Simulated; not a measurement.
# An interface of Al on Si, part 3 of 4

Aim: for Si, strain Al to the base's plane, then build the interface, and read its line-up and energy.

DFT PBE, scalar-relativistic, plane waves, PAW. Earlier steps stand in the parts before.

## 8. Line-up and energies

```
                                      quantity                value
distance across the interface (one of the two)               2.40 Å
  slope of the mean potential in base and film  -0.024, +0.148 eV/Å
                excess energy, both interfaces            2.26 J/m²
```

## 9. The interface cell

6 atoms of Al (100) lie on 6 atoms of Si (100), repeated as a superlattice. The planes that meet are Si and Al at one interface, Si and Al at the other. The film is shifted by (0.5, 0.5) of the plane's vectors.

The stack as built. Layers, bottom to top:

```csv
plane,atoms per cell,height over the lowest (Å)
1,Si,0.00
2,Si,1.37
3,Si,2.74
4,Si,4.10
5,Si,5.47
6,Si,6.84
7,Al2,9.21
8,Al2,11.34
9,Al2,13.47
```

## 10. The interface relaxed

input.yaml

```yaml
crystal:
  lattice:
    - [3.8679403874, 0.0, 0.0]
    - [0.0, 3.8679403874, 0.0]
    - [0.0, 0.0, 14.8777209293]
  atoms:
    - { symbol: Si, position: [0.0, 0.5, 0.0336072979] }
    - { symbol: Si, position: [0.0, 0.0, 0.1255248332] }
    - { symbol: Si, position: [-0.5, 0.0, 0.2174423685] }
    - { symbol: Si, position: [-0.5, -0.5, 0.3093599038] }
    - { symbol: Si, position: [-1.0, -0.5, 0.4012774391] }
    - { symbol: Si, position: [-1.0, -1.0, 0.4931949744] }
    - { symbol: Al, position: [-0.5, -0.5, 0.6524935667] }
    - { symbol: Al, position: [0.0, 0.0, 0.6524935667] }
    - { symbol: Al, position: [-0.996970442, -0.5, 0.7956641422] }
    - { symbol: Al, position: [-0.496970442, 0.0, 0.7956641422] }
    - { symbol: Al, position: [-1.493940884, -0.5, 0.9388347177] }
    - { symbol: Al, position: [-0.993940884, 0.0, 0.9388347177] }
basis:
  ecutwfc: 420
kpoints:
  mp_grid: { grid: [9, 9, 2] }
hamiltonian:
  xc: pbe
scf:
  occupations: { method: gaussian, width: 0.1 }
output:
  forces: true
  stress: true
  eigenvalues: true
  populations: true
  write_density: true
  write_potential: true
  elf: true
  volumetric_format: npy
relax:
  adjacent_minimum: "off"
  f_tol: 0.02
  max_steps: 70
  cell: { fix: [a, b, gamma, alpha, beta], stress_tol: 0.15 }
```

Run with:

```sh
$ dft run input.yaml --threads 4 --pin off --max-ram 8192MiB --backend cpu --events-out ev --progress --plain --runs-dir out
```

The log of the run:

```text
Warning: RAYON_NUM_THREADS=4 ignored (pool sized by the plan → 4); use --threads N
[... 9 set-up lines as earlier in the session ...]
Crystal: 12 atoms, lattice volume = 222.585 Å³
Basis set: ecut = 420 eV, 4393 PW (Γ), exchange–correlation on 54×54×200 points (8 copies of the dense FFT grid, shifted against one another)
Bands: 33, of which v1, the nominal top of the filled ones, is band 21 counted from 1 (20 counted from 0)
[... 2 set-up lines as earlier in the session ...]
k-points: 50 of 162 (time reversal used)
[... 8 set-up lines as earlier in the session ...]
SCF iter   1: F=—  HF=-7036.937845 eV  |F-HF|=—  |Δ(HF+E_count)|=         —  Δρ=2.66e-3  dr2=1.15e-1  ethr=1.77e-3  ⟨swp⟩=7.3  Hψ=9216  notcnv=0  defer=11
preconditioner: auto → Kerker (q_TF=auto, 2.066 Å⁻¹)  [metal: Δε(μ)=0.006 eV  Ē_g=7.233 eV  σ=0.100 eV  W_gap=0.03  n_scr=36 (ndim 8)  ℏωp=16.1 eV  f_vac=0.000  D(μ)=4.59/eV (n_scr^D=28)]
SCF iter   2: F=—  HF=-7036.930671 eV  |F-HF|=—  |Δ(HF+E_count)|=   7.17e-3  Δρ=1.41e-3  dr2=2.36e-2  ethr=2.73e-4  ⟨swp⟩=1.0  Hψ=2050  notcnv=0  defer=15
SCF iter   3: F=—  HF=-7036.928440 eV  |F-HF|=—  |Δ(HF+E_count)|=   2.23e-3  Δρ=3.61e-4  dr2=9.15e-4  ethr=5.63e-5  ⟨swp⟩=1.6  Hψ=1741  notcnv=0  defer=15
SCF iter   4: F=—  HF=-7036.928440 eV  |F-HF|=—  |Δ(HF+E_count)|=   5.63e-7  Δρ=1.09e-4  dr2=1.54e-4  ethr=2.18e-6  ⟨swp⟩=2.5  Hψ=2381  notcnv=0  defer=15
SCF iter   5: F=—  HF=-7036.928449 eV  |F-HF|=—  |Δ(HF+E_count)|=   8.84e-6  Δρ=3.51e-5  dr2=2.04e-5  ethr=3.67e-7  ⟨swp⟩=1.0  Hψ=1415  notcnv=0  defer=15
SCF iter   6: F=—  HF=-7036.928486 eV  |F-HF|=—  |Δ(HF+E_count)|=   3.77e-5  Δρ=1.03e-5  dr2=2.68e-6  ethr=4.85e-8  ⟨swp⟩=1.7  Hψ=1955  notcnv=0  defer=15
SCF iter   7: F=—  HF=-7036.928486 eV  |F-HF|=—  |Δ(HF+E_count)|=   8.76e-8  Δρ=2.81e-6  dr2=2.36e-7  ethr=6.37e-9  ⟨swp⟩=1.9  Hψ=1805  notcnv=0  defer=15
SCF iter   8: F=-7036.928486 eV  HF=-7036.928486 eV  |F-HF|=2.14e-8  |Δ(HF+E_count)|=   1.10e-8  Δρ=1.00e-6  dr2=2.49e-8  ethr=2.38e-10  ⟨swp⟩=15.0  Hψ=11607  notcnv=0
SCF 1 converged in 8 iterations: F = -7036.928486 eV  dr2 = 2.49e-8
relax step   1: F+E_penalty+E_count = -7036.92848626 eV  Δ(F+E_penalty+E_count) = +0.000e0 eV  max|allowed force component| = 2.160e0 eV/Å  Δτ_max = 0.0000 Å  P = +4.177 GPa  Ω = 222.585 Å³  fix = [a, b, alpha, beta, gamma]  reactions: a +2.639, b +4.257 GPa; beta -0.134 GPa/rad  (8 SCF iters, dr2 threshold 1.00e-7 eV, accepted)
Crystal: 12 atoms, lattice volume = 226.784 Å³
Basis set: ecut = 420 eV, 4507 PW (Γ), exchange–correlation on 54×54×200 points (8 copies of the dense FFT grid, shifted against one another)
[... 2 set-up lines as earlier in the session ...]
iter 1 solved again at ethr=2.21e-3 eV; its pass at ethr=3.10e-3 eV (dr2=9.30e-1 eV) is discarded
SCF iter   1: F=—  HF=-7037.535581 eV  |F-HF|=—  |Δ(HF+E_count)|=         —  Δρ=7.02e-3  dr2=8.54e-1  ethr=2.21e-3  ⟨swp⟩=1.2  Hψ=10496  notcnv=0
preconditioner: auto → Kerker (q_TF=auto, 2.060 Å⁻¹)  [metal: Δε(μ)=0.019 eV  Ē_g=7.148 eV  σ=0.100 eV  W_gap=0.11  n_scr=36 (ndim 8)  ℏωp=16.0 eV  f_vac=0.000  D(μ)=4.12/eV (n_scr^D=20)]
SCF iter   2: F=—  HF=-7037.492623 eV  |F-HF|=—  |Δ(HF+E_count)|=   4.30e-2  Δρ=3.93e-3  dr2=2.25e-1  ethr=2.03e-3  ⟨swp⟩=1.0  Hψ=1650  notcnv=0
SCF iter   3: F=—  HF=-7037.477465 eV  |F-HF|=—  |Δ(HF+E_count)|=   1.52e-2  Δρ=4.91e-4  dr2=3.41e-3  ethr=5.35e-4  ⟨swp⟩=1.0  Hψ=1652  notcnv=0
SCF iter   4: F=—  HF=-7037.477592 eV  |F-HF|=—  |Δ(HF+E_count)|=   1.26e-4  Δρ=1.43e-4  dr2=3.58e-4  ethr=8.13e-6  ⟨swp⟩=2.3  Hψ=2082  notcnv=0
SCF iter   5: F=—  HF=-7037.477619 eV  |F-HF|=—  |Δ(HF+E_count)|=   2.73e-5  Δρ=4.07e-5  dr2=2.63e-5  ethr=8.53e-7  ⟨swp⟩=1.5  Hψ=1784  notcnv=0
SCF iter   6: F=—  HF=-7037.477618 eV  |F-HF|=—  |Δ(HF+E_count)|=   5.42e-7  Δρ=1.24e-5  dr2=2.00e-6  ethr=6.25e-8  ⟨swp⟩=2.1  Hψ=2042  notcnv=0
SCF iter   7: F=-7037.477618 eV  HF=-7037.477618 eV  |F-HF|=1.64e-8  |Δ(HF+E_count)|=   1.05e-7  Δρ=2.90e-6  dr2=5.72e-8  ethr=2.86e-9  ⟨swp⟩=14.0  Hψ=13006  notcnv=0
SCF 2 converged in 7 iterations: F = -7037.477618 eV  dr2 = 5.72e-8
relax step   2: F+E_penalty+E_count = -7037.47761840 eV  Δ(F+E_penalty+E_count) = -5.491e-1 eV  max|allowed force component| = 1.046e0 eV/Å  Δτ_max = 0.1520 Å  P = +1.741 GPa  Ω = 226.784 Å³  energy of the carried Pulay correction = -1.061e-3 eV  fix = [a, b, alpha, beta, gamma]  reactions: a +1.320, b +1.808 GPa; beta -0.070 GPa/rad  (7 SCF iters, dr2 threshold 1.20e-6 eV, accepted)
Crystal: 12 atoms, lattice volume = 229.692 Å³
Basis set: ecut = 420 eV, 4563 PW (Γ), exchange–correlation on 54×54×200 points (8 copies of the dense FFT grid, shifted against one another)
iter 1 solved again at ethr=2.80e-4 eV; its pass at ethr=3.10e-3 eV (dr2=1.17e-1 eV) is discarded
SCF iter   1: F=—  HF=-7037.654979 eV  |F-HF|=—  |Δ(HF+E_count)|=         —  Δρ=3.85e-3  dr2=9.21e-2  ethr=2.80e-4  ⟨swp⟩=1.3  Hψ=9979  notcnv=0
preconditioner: auto → Kerker (q_TF=auto, 2.055 Å⁻¹)  [metal: Δε(μ)=0.014 eV  Ē_g=7.097 eV  σ=0.100 eV  W_gap=0.08  n_scr=38 (ndim 8)  ℏωp=15.9 eV  f_vac=0.000  D(μ)=3.81/eV (n_scr^D=20)]
SCF iter   2: F=—  HF=-7037.641987 eV  |F-HF|=—  |Δ(HF+E_count)|=   1.30e-2  Δρ=2.19e-3  dr2=2.99e-2  ethr=2.19e-4  ⟨swp⟩=1.0  Hψ=1651  notcnv=0
SCF iter   3: F=—  HF=-7037.636872 eV  |F-HF|=—  |Δ(HF+E_count)|=   5.12e-3  Δρ=2.51e-4  dr2=1.19e-3  ethr=7.12e-5  ⟨swp⟩=2.4  Hψ=2400  notcnv=0
SCF iter   4: F=—  HF=-7037.636880 eV  |F-HF|=—  |Δ(HF+E_count)|=   8.44e-6  Δρ=6.24e-5  dr2=1.57e-4  ethr=2.84e-6  ⟨swp⟩=1.2  Hψ=1735  notcnv=0
SCF iter   5: F=—  HF=-7037.636873 eV  |F-HF|=—  |Δ(HF+E_count)|=   7.51e-6  Δρ=2.83e-5  dr2=1.16e-5  ethr=3.73e-7  ⟨swp⟩=1.0  Hψ=1650  notcnv=0
SCF iter   6: F=-7037.636873 eV  HF=-7037.636873 eV  |F-HF|=1.64e-7  |Δ(HF+E_count)|=   1.21e-8  Δρ=6.39e-6  dr2=3.23e-7  ethr=2.86e-9  ⟨swp⟩=12.4  Hψ=13697  notcnv=0
SCF 3 converged in 6 iterations: F = -7037.636873 eV  dr2 = 3.23e-7
relax step   3: F+E_penalty+E_count = -7037.63687250 eV  Δ(F+E_penalty+E_count) = -1.593e-1 eV  max|allowed force component| = 1.627e-1 eV/Å  Δτ_max = 0.1542 Å  P = +0.557 GPa  Ω = 229.692 Å³  energy of the carried Pulay correction = -1.785e-3 eV  fix = [a, b, alpha, beta, gamma]  reactions: a +0.789, b +0.708 GPa; beta -0.023 GPa/rad  (6 SCF iters, dr2 threshold 1.20e-6 eV, accepted)
[... 10 lines left out ...]
relax step   4: F+E_penalty+E_count = -7037.64480581 eV  Δ(F+E_penalty+E_count) = -7.933e-3 eV  max|allowed force component| = 9.271e-2 eV/Å  Δτ_max = 0.0768 Å  P = +0.456 GPa  Ω = 230.674 Å³  energy of the carried Pulay correction = -2.027e-3 eV  fix = [a, b, alpha, beta, gamma]  reactions: a +0.776, b +0.567 GPa; beta -0.019 GPa/rad  (6 SCF iters, dr2 threshold 1.20e-6 eV, accepted)
[... 9 lines left out ...]
relax step   5: F+E_penalty+E_count = -7037.64714409 eV  Δ(F+E_penalty+E_count) = -2.338e-3 eV  max|allowed force component| = 2.906e-2 eV/Å  Δτ_max = 0.0295 Å  P = +0.439 GPa  Ω = 230.559 Å³  energy of the carried Pulay correction = -1.999e-3 eV  fix = [a, b, alpha, beta, gamma]  reactions: a +0.759, b +0.571 GPa; beta -0.018 GPa/rad  (5 SCF iters, dr2 threshold 5.37e-7 eV, accepted)
[... 9 lines left out ...]
relax step   6: F+E_penalty+E_count = -7037.64725899 eV  Δ(F+E_penalty+E_count) = -1.149e-4 eV  max|allowed force component| = 4.430e-3 eV/Å  Δτ_max = 0.0054 Å  P = +0.441 GPa  Ω = 230.603 Å³  energy of the carried Pulay correction = -2.009e-3 eV  fix = [a, b, alpha, beta, gamma]  reactions: a +0.754, b +0.571 GPa; beta -0.016 GPa/rad  (5 SCF iters, dr2 threshold 5.28e-8 eV, accepted)
Basis set: ecut = 420 eV, 4563 PW (Γ), exchange–correlation on 54×54×216 points (8 copies of the dense FFT grid, shifted against one another)
[... 1 set-up line as earlier in the session ...]
iter 1 solved again at ethr=8.10e-7 eV; its pass at ethr=3.10e-3 eV (dr2=3.40e-4 eV) is discarded
SCF iter   1: F=—  HF=-7037.650105 eV  |F-HF|=—  |Δ(HF+E_count)|=         —  Δρ=3.94e-5  dr2=3.62e-7  ethr=8.10e-7  ⟨swp⟩=3.0  Hψ=13503  notcnv=0
eigensolver tolerance schedule: the retry pair's looser diagonalisation over-reported the residual by 938.34 of it (diagonalisation noise at 0.33 of the residual, at the tolerance the schedule requests for it); recorded, not acted on — ethr = c·dr2/N_el stays at c = 1.0e-1
SCF iter   2: F=—  HF=-7037.650112 eV  |F-HF|=—  |Δ(HF+E_count)|=   7.29e-6  Δρ=2.08e-5  dr2=9.69e-8  ethr=8.63e-10  ⟨swp⟩=2.3  Hψ=2802  notcnv=0
SCF iter   3: F=—  HF=-7037.650114 eV  |F-HF|=—  |Δ(HF+E_count)|=   1.89e-6  Δρ=1.70e-6  dr2=6.97e-9  ethr=2.31e-10  ⟨swp⟩=2.0  Hψ=2693  notcnv=0
SCF iter   4: F=—  HF=-7037.650114 eV  |F-HF|=—  |Δ(HF+E_count)|=   8.44e-9  Δρ=5.46e-7  dr2=1.59e-9  ethr=2.57e-12  ⟨swp⟩=10.8  Hψ=9527  notcnv=0
SCF iter   5: F=-7037.650114 eV  HF=-7037.650114 eV  |F-HF|=1.19e-10  |Δ(HF+E_count)|=  6.39e-10  Δρ=7.15e-8  dr2=1.47e-10  ethr=2.57e-12  ⟨swp⟩=6.0  Hψ=6992  notcnv=0
SCF 7 converged in 5 iterations: F = -7037.650114 eV  dr2 = 1.47e-10
relax step   7: F+E_penalty+E_count = -7037.65011431 eV  Δ(F+E_penalty+E_count) = -2.855e-3 eV  max|allowed force component| = 4.270e-3 eV/Å  Δτ_max = 0.0000 Å  P = +0.460 GPa  Ω = 230.603 Å³  fix = [a, b, alpha, beta, gamma]  reactions: a +0.763, b +0.582 GPa; beta -0.016 GPa/rad  stress off target by 3.53e-2 GPa on what of the cell is left free  SCF on the basis re-selected at this cell (its energy is not comparable with the rows above)  (5 SCF iters)
basis re-selected at this cell: Δ(F+E_penalty+E_count) = -2.855e-3 eV, ΔP = +0.020 GPa vs the last step (what re-selecting the basis moved, of the pressure what is left beyond the Pulay correction that the steps carried, after the strain that the cell walked since its last selection, with what the two solves' SCF thresholds leave and, on support functions, any second-order correction that the steps lacked; it is no measure of the basis error at this ecutwfc). The dense FFT grid was sized anew with the basis: this SCF ran on 27×27×108 points, the steps before it on 27×27×100, so part of this shift can come from that change (see relax.cell in the input reference). This SCF's stress stands 3.53e-2 GPa from its target on what of the cell is left free (relax.cell.stress_tol is 1.50e-1 GPa) and its largest allowed force component is 4.27e-3 eV/Å (relax.f_tol is 2.00e-2 eV/Å): within both
SCF converged after 5 iterations
Free energy (F): -7037.650114 eV
Harris-Foulkes:  -7037.650114 eV  (|F-HF|=1.19e-10)
Internal energy: -7037.631705 eV  (E = F + TS)
E sigma→0 (E₀):  -7037.640910 eV
Entropy (-TS):   -0.018409 eV (-1.534 meV/atom)
Fermi energy:    6.459497 eV
--- Per-component energies (eV) ---
  E_band       = 73.339493
  E_kinetic    = 373.332727
  E_local      = -163.187165  (includes V_loc(G=0)·N_el)
  E_nonlocal   = 218.196175
  E_hartree    = 65.860430
  E_xc         = -566.728948
  E_vxc        = -450.371897  (∫ρ·V_xc dr)
  E_paw        = -5880.213020  (= ΣΔE_a)
  E_vpaw       = -36.351228  (= ΣTr[D̂ρ^β])
  E_aug_tail   = 0.000028  (compensation charges beyond the density's cutoff)
  E_ewald      = -1084.891933
  E_smearing   = -0.018409  (= −TS)
  E_closure    = 0.000000  (closes the sum)
  Σ components = -7037.650114   (vs F -7037.650114, Δ=0.00e0)
--- Forces (eV/Å), atoms counted from 1 ---
  atom   1  Si    -0.00001440     0.00000000    -0.00156404
  atom   2  Si     0.00005147     0.00000000    -0.00323964
  atom   3  Si     0.00008213     0.00000000     0.00389124
  atom   4  Si    -0.00006678     0.00000000     0.00024889
  atom   5  Si    -0.00002566     0.00000000     0.00049004
  atom   6  Si     0.00056337     0.00000000    -0.00414550
  atom   7  Al    -0.00009260     0.00000000     0.00217363
  atom   8  Al    -0.00045740     0.00000000    -0.00426992
  atom   9  Al    -0.00001447     0.00000000     0.00316671
  atom  10  Al     0.00007980     0.00000000     0.00176027
  atom  11  Al     0.00048484     0.00000000     0.00184416
  atom  12  Al    -0.00058731     0.00000000    -0.00035905
  max |Σ_I F_I| component: 3.22e-6 eV/Å
--- Stress (GPa, compression-positive) ---
        0.763305       0.000000       0.016443
        0.000000       0.581629       0.000000
        0.016443       0.000000       0.035330
  P = ⅓ Tr σ = 0.4601 GPa (4.601 kbar)
--- Band table (eV; the first three rows and the last of 50) ---
  k-point 0: bands = ["-5.2240", "-4.5123", "-4.1529", "-2.8792", "-2.2978", "-0.0858", "0.3620", "3.4231", "3.5892", "3.7265", "3.8375", "4.2902", "4.4768", "4.6589", "4.8401", "5.5584", "5.8540", "6.0477", "6.2003", "6.4706", "6.6079", "7.0285", "7.0708", "7.1916", "7.4517", "7.7883", "8.1566", "8.3489", "8.5678", "8.7195", "9.0493", "9.6316", "9.6539"]
  k-point 1: bands = ["-5.2113", "-4.6305", "-3.8500", "-3.3682", "-1.5515", "-1.1067", "1.6988", "1.8559", "3.7402", "3.8459", "4.1943", "4.3998", "4.9096", "4.9527", "5.0095", "5.2610", "5.5267", "5.6411", "6.0856", "6.3869", "6.7238", "7.0583", "7.2273", "7.4736", "7.5994", "7.7995", "7.9394", "7.9618", "8.2795", "8.8430", "9.3003", "9.7503", "10.3392"]
  k-point 2: bands = ["-5.1184", "-4.4034", "-4.0410", "-2.7791", "-2.2011", "-0.0952", "0.4258", "2.8631", "2.9750", "3.1222", "3.8744", "3.9190", "4.3100", "4.5748", "4.7728", "4.9159", "5.1720", "5.9209", "6.2882", "6.7726", "7.1172", "7.3633", "7.4688", "7.6787", "7.7574", "8.1862", "8.5293", "8.5695", "8.5987", "8.9500", "9.1240", "9.7436", "9.7987"]
  k-point 49: bands = ["-2.1286", "-1.8422", "-1.5161", "-1.2353", "-0.8808", "-0.6414", "-0.1907", "0.6487", "0.8544", "1.2766", "1.7328", "1.9110", "2.2332", "2.6557", "2.7895", "2.9557", "3.0915", "3.2851", "3.9196", "4.1827", "4.6954", "4.9608", "6.1098", "6.3251", "6.6504", "7.2965", "8.0375", "8.1815", "8.5107", "8.8838", "9.3698", "9.7519", "10.9221"]
--- Relaxed structure (6 steps of the walk, 6 accepted, 1 SCFs on fresh bases) ---
  F+E_penalty+E_count = -7037.65011431 eV   max|allowed force component| = 4.270e-3 eV/Å   (the final SCF, on the basis selected at the relaxed cell)
  cell:  # Å, volume = 230.6027 Å³
    - [3.8679403874, -2.9320034280839685e-127, 2.021757426718163e-80]
    - [-2.9320034280839685e-127, 3.8679403874, -2.473474554889746e-127]
    - [7.776526980466598e-80, -9.514020503845105e-127, 15.413627135549772]
  atoms:
    - { symbol: Si, position: [0.0015190716151263356, 0.5000000000000001, 0.0453121785305263] }
    - { symbol: Si, position: [0.001096864934110261, -5.1253327236687384e-144, 0.13868467677510368] }
    - { symbol: Si, position: [-0.49894319688528993, 1.0250665447337477e-143, 0.22754898535124782] }
    - { symbol: Si, position: [-0.4990679501676217, -0.5000000000000001, 0.3161882618968861] }
    - { symbol: Si, position: [-0.9991135637001856, -0.5000000000000001, 0.40649509572097936] }
    - { symbol: Si, position: [-0.9994943976529794, -1.0000000000000002, 0.493090956124] }
    - { symbol: Al, position: [-0.49778166519867445, -0.5000000000000001, 0.6487060846193778] }
    - { symbol: Al, position: [0.0022898613558373073, 0.0, 0.6514454135883953] }
    - { symbol: Al, position: [-0.9978916413380727, -0.5000000000000001, 0.7848952338931287] }
    - { symbol: Al, position: [-0.49791245851060056, 0.0, 0.7872258152330406] }
    - { symbol: Al, position: [-1.4983529086269838, -0.5000000000000001, 0.9360227189186288] }
    - { symbol: Al, position: [-0.9981706678246667, 0.0, 0.9187762494486865] }
--- Löwdin populations: 12 sites ---
  site symbol       q [e]
     0     Si      4.0739
     1     Si      3.9297
     2     Si      3.9632
     3     Si      3.9354
     4     Si      3.9524
     5     Si      3.9823
     6     Al      2.9215
     7     Al      3.0099
     8     Al      2.9658
     9     Al      2.9169
    10     Al      2.9284
    11     Al      2.9158
  spilling = 0.012018 (of n_electrons = 42.000000)
```

Wall time 37 s (4 threads of Intel Xeon 6975P-C (Granite Rapids), shared host); peak memory 0.73 GiB.

Step by step:

```csv
step,E - E(step 1) (eV/cell),largest force component (eV/Å),pressure (GPa),volume (Å³)
1,0.0000,2.1600,4.18,222.58
2,-0.5491,1.0458,1.74,226.78
3,-0.7084,0.1627,0.56,229.69
4,-0.7163,0.0927,0.46,230.67
5,-0.7187,0.0291,0.44,230.56
6,-0.7188,0.0044,0.44,230.60
7,-0.7216,0.0043,0.46,230.60
```

Step 1 is the start. Step 7 repeats the geometry before it on a plane-wave basis chosen anew for that cell, so its energy need not be comparable with the rows above.

|  | before | after | change |
| --- | --- | --- | --- |
| a (Å) | 3.868 | 3.868 | 0.0 % |
| b (Å) | 3.868 | 3.868 | 0.0 % |
| c (Å) | 14.878 | 15.414 | +3.6 % |
| volume (Å³/atom) | 18.55 | 19.22 | +3.6 % |
| shortest distance (Å) | 2.369 | 2.350 | -0.8 % |
| space group (0.01 Å) | Pm | Pmm2 | changed |

The run keeps the 2 symmetry operations of the start, so it could not have lowered the symmetry.

Plane-averaged electrostatic potential energy of an electron across the stack, counted from the Fermi level:

(z (Å), V (eV)): (0.00, -2.07), (0.29, -3.81), (0.57, -5.48), (0.86, -5.47), (1.14, -3.90), (1.43, -2.71), (1.71, -4.07), (2.28, -5.73), (2.57, -4.35), (2.85, -3.45), (3.14, -4.75), (3.43, -5.94), (3.71, -5.58), (4.00, -4.05), (4.28, -3.61), (4.57, -5.10), (4.85, -6.01), (5.14, -5.26), (5.42, -3.61), (5.99, -5.20), (6.28, -5.98), (6.57, -5.15), (6.85, -3.79), (7.14, -4.26), (7.42, -5.58), (7.71, -5.42), (7.99, -3.20), (8.28, -0.06), (8.56, 1.64), (8.85, 1.37), (9.13, -0.89), (9.70, -6.35), (9.99, -6.68), (10.28, -6.49), (10.56, -5.38), (10.85, -2.80), (11.13, -1.87), (11.42, -4.06), (11.70, -6.15), (11.99, -6.68), (12.27, -6.66), (12.56, -6.00), (12.84, -3.65), (13.42, -2.26), (13.70, -4.71), (13.99, -6.33), (14.27, -6.71), (14.56, -6.48), (14.84, -5.18), (15.13, -2.90)

Site by site:

```
atom  Löwdin electrons
 Si1              4.07
 Si2              3.93
 Si3              3.96
 Si4              3.94
 Si5              3.95
 Si6              3.98
 Al7              2.92
 Al8              3.01
 Al9              2.97
Al10              2.92
Al11              2.93
Al12              2.92
```

The Löwdin counts miss 0.50 of the 42 electrons, which the atomic orbitals do not span, so they are no charges.

Density in a lattice plane of the grid's cell (edges 3.87 and 15.41 Å, at 0.001 of the third edge), which holds Si and Al.

Ten even steps from ' ' (0.03 e/Å³) to '@' (0.54 e/Å³):
```
..----::----
  ::::..::::
------------
::--::  ::--
::----..----
::----::----
  ::::..::::
==--..  ..--
@@++..  ..++
  **==::==**
**@@@@**@@@@
::==**  **==
    --**--  
      ..    
..          
++--      --
..++--..--++
++@@%%**%%@@
::==**  **==
::--******--
```
Columns run along the first of these edges and rows up along the second, over one cell in 6 and 20 even steps from the bottom left corner. Atoms in the plane (fractional): Si at (0.50, 0.05), Si at (1.00, 0.14), Si at (0.50, 0.41), Si at (0.00, 0.49), Al at (1.00, 0.65), Al at (0.50, 0.78), Al at (1.00, 0.92).

ELF in the same plane.

Ten even steps from ' ' (0.02) to '@' (0.92):
```
  ++==::==++
..::--..--::
++****++****
::==::..::==
--====  ====
::**++==++**
::..==::==..
##**::..::**
@@%%::  ::%%
**++##--##++
==@@@@==@@@@
--##++==++##
  ..++**++..
    ..::..  
..          
**++..  ..++
====**::**==
==@@@@**@@@@
--##**++**##
::++##++##++
```
Columns run along the first of these edges and rows up along the second, over one cell in 6 and 20 even steps from the bottom left corner. Atoms in the plane (fractional): Si at (0.50, 0.05), Si at (1.00, 0.14), Si at (0.50, 0.41), Si at (0.00, 0.49), Al at (1.00, 0.65), Al at (0.50, 0.78), Al at (1.00, 0.92).

Both are smooth fields of the valence electrons: close to the nuclei they are not physical.

Outside the cores ELF peaks at 0.95 on the Si–Si line, 1.2 Å from Si; 0.94 on the Si–Al line, 1.1 Å from Si; 0.78 on the Al–Al line, 1.1 Å from Al.

[end of part 3 of 4]
